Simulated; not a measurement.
# C6H4Sn: one molecule under many settings, part 2 of 2

Gaussian basis; the settings change from run to run. The steps go on from the part before.

### Step 7. PBE0-DH/def2-TZVPD

This run has the search for lower states set to off.

The input, in.yaml:

```yaml
crystal:
  periodic: [false, false, false]
  atoms:
    - {symbol: C, position_ang: [0.228851, -2.827552, 1.263271]}
    - {symbol: C, position_ang: [0.110056, -1.652624, 1.022043]}
    - {symbol: Sn, position_ang: [-0.097238, 0.374233, 0.648769]}
    - {symbol: C, position_ang: [1.608849, 1.038203, -0.320213]}
    - {symbol: C, position_ang: [2.604841, 1.440257, -0.867122]}
    - {symbol: C, position_ang: [-1.714294, 0.644067, -0.617253]}
    - {symbol: C, position_ang: [-2.664865, 0.815823, -1.338136]}
    - {symbol: H, position_ang: [0.334297, -3.868279, 1.469753]}
    - {symbol: H, position_ang: [-0.327481, 1.224002, 2.095866]}
    - {symbol: H, position_ang: [3.485178, 1.791192, -1.355707]}
    - {symbol: H, position_ang: [-3.502794, 0.963778, -1.980671]}
basis:
  gaussian: {orbitals: def2-TZVPD}
hamiltonian: {xc: {name: PBE0-DH}}
scf: {lower_state_search: off}
output: {forces: true}
```

Launch:

```sh
$ dft run in.yaml --threads 4 --pin off --events-out ev --progress --plain --max-ram 11315MiB
```

Standard output, cut to the lines that bear on the results:

```text
Functional definition: PBE0-DH
  name "PBE0-DH"
  cite "Brémond & Adamo, J. Chem. Phys. 135, 024106 (2011) doi:10.1063/1.3604569"
  cite "Perdew, Burke & Ernzerhof, Phys. Rev. Lett. 77, 3865 (1996) doi:10.1103/PhysRevLett.77.3865"
[...]
2191 factors; integrals over basis functions are off by at most 7.4e-4 eV
[...]
mean field -12099.96392652 eV, -444.6654726495 hartree, gradient 6.3e-6 eV, S^2 0.000000; 0 other end points of the search recorded, 0 dependent functions left out
10 core orbitals not correlated: weight in the atoms' cores, before any rotation towards them, 1.000 or more for the frozen orbitals, at most 0.000 for the correlated occupied ones
reference -12099.96395673 eV, -444.6654737595 hartree; 21, 21 occupied and 283, 283 virtual orbitals, 2191 factors
second order -41.16077560 eV of doubles, -0.00000000 eV of singles
[...]
Atom 2 at    -0.097238     0.374233     0.648769 Å, force     0.002901    -0.011639    -0.019422 eV/Å
Atom 3 at     1.608849     1.038203    -0.320213 Å, force    -0.016807    -0.002289     0.013615 eV/Å
Atom 4 at     2.604841     1.440257    -0.867122 Å, force     0.009764     0.001774    -0.005374 eV/Å
Atom 5 at    -1.714294     0.644067    -0.617253 Å, force     0.013921     0.001373     0.016623 eV/Å
Atom 6 at    -2.664865     0.815823    -1.338136 Å, force    -0.007950     0.000482    -0.008040 eV/Å
Atom 7 at     0.334297    -3.868279     1.469753 Å, force    -0.010421     0.106888    -0.020922 eV/Å
Atom 8 at    -0.327481     1.224002     2.095866 Å, force     0.015243    -0.055839    -0.095414 eV/Å
Atom 9 at     3.485178     1.791192    -1.355707 Å, force    -0.090615    -0.035537     0.049882 eV/Å
Atom 10 at    -3.502794     0.963778    -1.980671 Å, force     0.085685    -0.015355     0.066297 eV/Å
Dipole moment:     0.000842    -0.002177    -0.004179 e Å
Checks for a lower state left out: starts, cluster_reference, orbital_swaps, neighbouring_geometries, increment
```

Run time: 35 s. Hardware: 4 threads of Arm Neoverse V1, shared host; peak memory 1.4 GiB.

Largest force 0.112 eV/Å, dipole 0.02 D.

### Step 8. B97M-V/def2-SVP

This run has atoms shaken by 0.15 Å.

The input, in.yaml:

```yaml
crystal:
  periodic: [false, false, false]
  atoms:
    - {symbol: C, position_ang: [0.381296, -2.789908, 1.235575]}
    - {symbol: C, position_ang: [0.191202, -1.618761, 1.190589]}
    - {symbol: Sn, position_ang: [-0.053260, 0.286049, 0.661798]}
    - {symbol: C, position_ang: [1.603910, 1.175041, -0.312193]}
    - {symbol: C, position_ang: [2.627598, 1.344071, -0.904620]}
    - {symbol: C, position_ang: [-1.576122, 0.367374, -0.707360]}
    - {symbol: C, position_ang: [-2.610642, 0.666229, -1.378764]}
    - {symbol: H, position_ang: [0.120970, -3.985524, 1.424229]}
    - {symbol: H, position_ang: [-0.339566, 1.074178, 2.156945]}
    - {symbol: H, position_ang: [3.251478, 2.204508, -1.340648]}
    - {symbol: H, position_ang: [-3.476485, 1.032579, -1.945927]}
basis:
  gaussian: {orbitals: def2-SVP}
hamiltonian: {xc: {name: B97M-V}}
```

The command is unchanged.

Standard output, cut to the lines that bear on the results:

```text
Functional definition: B97M-V
  name "B97M-V"
  cite "Mardirossian & Head-Gordon, J. Chem. Phys. 142, 074111 (2015) doi:10.1063/1.4907719"
  cite "Becke, J. Chem. Phys. 107, 8554 (1997) doi:10.1063/1.475007"
  cite "Vydrov & Van Voorhis, J. Chem. Phys. 133, 244103 (2010) doi:10.1063/1.3521275"
  # Of w^i u^j: cxij and so on, Table III.
[...]
  gx(w, u) = cx00 + cx01*u + cx02*u^2 + (cx10 + cx11*u)*w
  gss(w, u) = css00 + css02*u^2 + css10*w + (css32*w^3 + css42*w^4)*u^2
  gos(w, u) = cos00 + cos01*u + cos03*u^3 + cos10*w + cos32*w^3*u^2
[...]
      + integral(e_c_pw_mod_opposite_spin*gos(b97_w_opposite, b97_u_opposite)) + vv10(b, c)
1471 factors; their error is unknown
[...]
mean field -12105.66460721 eV, -444.8749688008 hartree, gradient 5.8e-5 eV, S^2 0.000000; 0 other end points of the search recorded, 0 dependent functions left out
reference -12105.66467336 eV, -444.8749712317 hartree; 31, 31 occupied and 99, 99 virtual orbitals, 1471 factors
Total energy: -12105.66467336 eV, -444.8749712317 hartree
```

It took 6.5 s on 4 threads of Arm Neoverse V1, shared host; peak memory 0.26 GiB.

### Step 9. B2GP-PLYP/def2-TZVPP

Set apart from the defaults: unrestricted orbitals, the search for lower states set to full.

The input, in.yaml:

```yaml
crystal:
  periodic: [false, false, false]
  atoms:
    - {symbol: C, position_ang: [0.228851, -2.827552, 1.263271]}
    - {symbol: C, position_ang: [0.110056, -1.652624, 1.022043]}
    - {symbol: Sn, position_ang: [-0.097238, 0.374233, 0.648769]}
    - {symbol: C, position_ang: [1.608849, 1.038203, -0.320213]}
    - {symbol: C, position_ang: [2.604841, 1.440257, -0.867122]}
    - {symbol: C, position_ang: [-1.714294, 0.644067, -0.617253]}
    - {symbol: C, position_ang: [-2.664865, 0.815823, -1.338136]}
    - {symbol: H, position_ang: [0.334297, -3.868279, 1.469753]}
    - {symbol: H, position_ang: [-0.327481, 1.224002, 2.095866]}
    - {symbol: H, position_ang: [3.485178, 1.791192, -1.355707]}
    - {symbol: H, position_ang: [-3.502794, 0.963778, -1.980671]}
basis:
  gaussian: {orbitals: def2-TZVPP}
magnetization: {spin_polarized: true, initial_magnetization: 0}
hamiltonian: {xc: {name: B2GP-PLYP}}
scf: {lower_state_search: full}
output: {forces: true}
```

Launched as before.

Standard output, cut to the lines that bear on the results:

```text
Functional definition: B2GP-PLYP
  name "B2GP-PLYP"
  cite "Karton, Tarnopolsky, Lamère, Schatz & Martin, J. Phys. Chem. A 112, 12868 (2008) doi:10.1021/jp801805p"
  cite "Becke, Phys. Rev. A 38, 3098 (1988) doi:10.1103/PhysRevA.38.3098"
  cite "Lee, Yang & Parr, Phys. Rev. B 37, 785 (1988) doi:10.1103/PhysRevB.37.785"
[...]
1937 factors; integrals over basis functions are off by at most 9.3e-4 eV
[...]
mean field -12087.17957245 eV, -444.1956563031 hartree, gradient 9.6e-6 eV, S^2 0.000000; 0 other end points of the search recorded, 0 dependent functions left out
10 core orbitals not correlated: weight in the atoms' cores, before any rotation towards them, 1.000 or more for the frozen orbitals, at most 0.000 for the correlated occupied ones
reference -12087.17973007 eV, -444.1956620954 hartree; 21, 21 occupied and 261, 261 virtual orbitals, 1937 factors
[...]
Atom 1 at     0.110056    -1.652624     1.022043 Å, force    -0.056761     0.560545    -0.103348 eV/Å
Atom 2 at    -0.097238     0.374233     0.648769 Å, force    -0.014441     0.052263     0.089489 eV/Å
Atom 3 at     1.608849     1.038203    -0.320213 Å, force    -0.472384    -0.183567     0.267440 eV/Å
Atom 4 at     2.604841     1.440257    -0.867122 Å, force     0.622834     0.247467    -0.344433 eV/Å
Atom 5 at    -1.714294     0.644067    -0.617253 Å, force     0.447478    -0.074740     0.349908 eV/Å
Atom 6 at    -2.664865     0.815823    -1.338136 Å, force    -0.592226     0.104493    -0.454119 eV/Å
Atom 7 at     0.334297    -3.868279     1.469753 Å, force    -0.018425     0.186244    -0.037164 eV/Å
Atom 8 at    -0.327481     1.224002     2.095866 Å, force     0.018376    -0.067388    -0.115093 eV/Å
Atom 9 at     3.485178     1.791192    -1.355707 Å, force    -0.157896    -0.062659     0.086829 eV/Å
Atom 10 at    -3.502794     0.963778    -1.980671 Å, force     0.149879    -0.026925     0.115008 eV/Å
Dipole moment:     0.000335    -0.000320    -0.001010 e Å
```

Run time: 50 s. Hardware: 4 threads of Arm Neoverse V1, shared host; peak memory 1.6 GiB.

Largest force 0.754 eV/Å, dipole 0.01 D, ⟨S²⟩ 0.000.

### Step 10. r2SCAN/def2-SVP

This run has coordinates scaled by 1.25.

The input, in.yaml:

```yaml
crystal:
  periodic: [false, false, false]
  atoms:
    - {symbol: C, position_ang: [0.286064, -3.534440, 1.579088]}
    - {symbol: C, position_ang: [0.137570, -2.065780, 1.277554]}
    - {symbol: Sn, position_ang: [-0.121547, 0.467792, 0.810962]}
    - {symbol: C, position_ang: [2.011062, 1.297754, -0.400266]}
    - {symbol: C, position_ang: [3.256051, 1.800321, -1.083903]}
    - {symbol: C, position_ang: [-2.142868, 0.805083, -0.771567]}
    - {symbol: C, position_ang: [-3.331082, 1.019779, -1.672670]}
    - {symbol: H, position_ang: [0.417872, -4.835348, 1.837191]}
    - {symbol: H, position_ang: [-0.409351, 1.530002, 2.619832]}
    - {symbol: H, position_ang: [4.356472, 2.238990, -1.694634]}
    - {symbol: H, position_ang: [-4.378492, 1.204722, -2.475838]}
basis:
  gaussian: {orbitals: def2-SVP}
hamiltonian: {xc: {name: r2SCAN}}
output: {forces: true}
```

Launched as before.

Standard output, cut to the lines that bear on the results:

```text
Functional definition: r2SCAN
  name "r2SCAN"
  cite "Furness, Kaplan, Ning, Perdew & Sun, J. Phys. Chem. Lett. 11, 8208 (2020) doi:10.1021/acs.jpclett.0c02405"
  cite "Furness, Kaplan, Ning, Perdew & Sun, J. Phys. Chem. Lett. 11, 9248 (2020) doi:10.1021/acs.jpclett.0c03077"
  parent r2scan
[...]
1471 factors; their error is unknown
[...]
mean field -12091.35300854 eV, -444.3490272505 hartree, gradient 8.4e-5 eV, S^2 0.000000; 4 other end points of the search recorded, 0 dependent functions left out
[...]
reference -12091.35302320 eV, -444.3490277891 hartree; 31, 31 occupied and 99, 99 virtual orbitals, 1471 factors
Total energy: -12091.35302320 eV, -444.3490277891 hartree
Atom 0 at     0.286064    -3.534440     1.579088 Å, force    -0.767122     7.708173    -1.711039 eV/Å
Atom 1 at     0.137570    -2.065780     1.277554 Å, force     0.945088    -9.496017     2.113239 eV/Å
Atom 2 at    -0.121547     0.467792     0.810962 Å, force     0.105291    -0.385661    -0.658469 eV/Å
Atom 3 at     2.011062     1.297754    -0.400266 Å, force     8.099980     3.364269    -4.313397 eV/Å
Atom 4 at     3.256051     1.800321    -1.083903 Å, force    -6.573203    -2.728978     3.502551 eV/Å
Atom 5 at    -2.142868     0.805083    -0.771567 Å, force    -7.775272     1.486878    -5.733004 eV/Å
Atom 6 at    -3.331082     1.019779    -1.672670 Å, force     6.310894    -1.202805     4.653356 eV/Å
Atom 7 at     0.417872    -4.835348     1.837191 Å, force    -0.485223     4.753561    -0.913590 eV/Å
Atom 8 at    -0.409351     1.530002     2.619832 Å, force     0.341171    -1.259266    -2.144523 eV/Å
Atom 9 at     4.356472     2.238990    -1.694634 Å, force    -4.011376    -1.581894     2.252178 eV/Å
Atom 10 at    -4.378492     1.204722    -2.475838 Å, force     3.809772    -0.658261     2.952698 eV/Å
Dipole moment:    -0.037456     0.139430     0.236689 e Å
```

Wall time 4.2 s (4 threads of Arm Neoverse V1, shared host).

Largest force 9.774 eV/Å, dipole 1.33 D.

### Step 11. The runs in one table

```
               level  charge  multiplicity               geometry  functions  energy (eV)     time
    MP2/ANO-RCC-VTZP      -1             2                relaxed        304  -174279.159  7.3 min
   r2SCAN/def2-mTZVP       0             1                 shaken        162   -12066.732    3.8 s
 PBE-QIDH/def2-TZVPP       0             1                relaxed        292   -12100.554     18 s
   LC-wPBE/def2-SVPD       0             3  relaxed, point charge        184   -12098.144  2.7 min
    B3LYP/def2-mTZVP       0             1                relaxed        162   -12116.181    3.5 s
  PBE0-DH/def2-TZVPD       0             1                relaxed        314   -12105.109     35 s
     B97M-V/def2-SVP       0             1                 shaken        130   -12105.665    6.5 s
B2GP-PLYP/def2-TZVPP       0             1                relaxed        292   -12101.035     50 s
     r2SCAN/def2-SVP       0             1                 scaled        130   -12091.353    4.2 s
```

### Step 12. Results

What follows sums up all 2 parts.

```
                                         quantity                      value
                                             runs                          9
                                         quickest    B3LYP/def2-mTZVP, 3.5 s
                                          slowest  MP2/ANO-RCC-VTZP, 7.3 min
spread of total energies, same state and geometry                    15.6 eV
                  dipole, same state and geometry             0.00 to 0.02 D
```

In words: Run time spans a factor of 127, from B3LYP/def2-mTZVP to MP2/ANO-RCC-VTZP. The jobs differ in tasks and options as well as level. Total energies at one charge and spin differ by 16 eV between levels, so only differences within one level mean anything. At the PBE0-D4/def2-TZVP geometry and in the same state, the sound runs without point charges leave forces up to 0.75 eV/Å (B2GP-PLYP/def2-TZVPP), against 9.8 eV/Å where the atoms were moved.
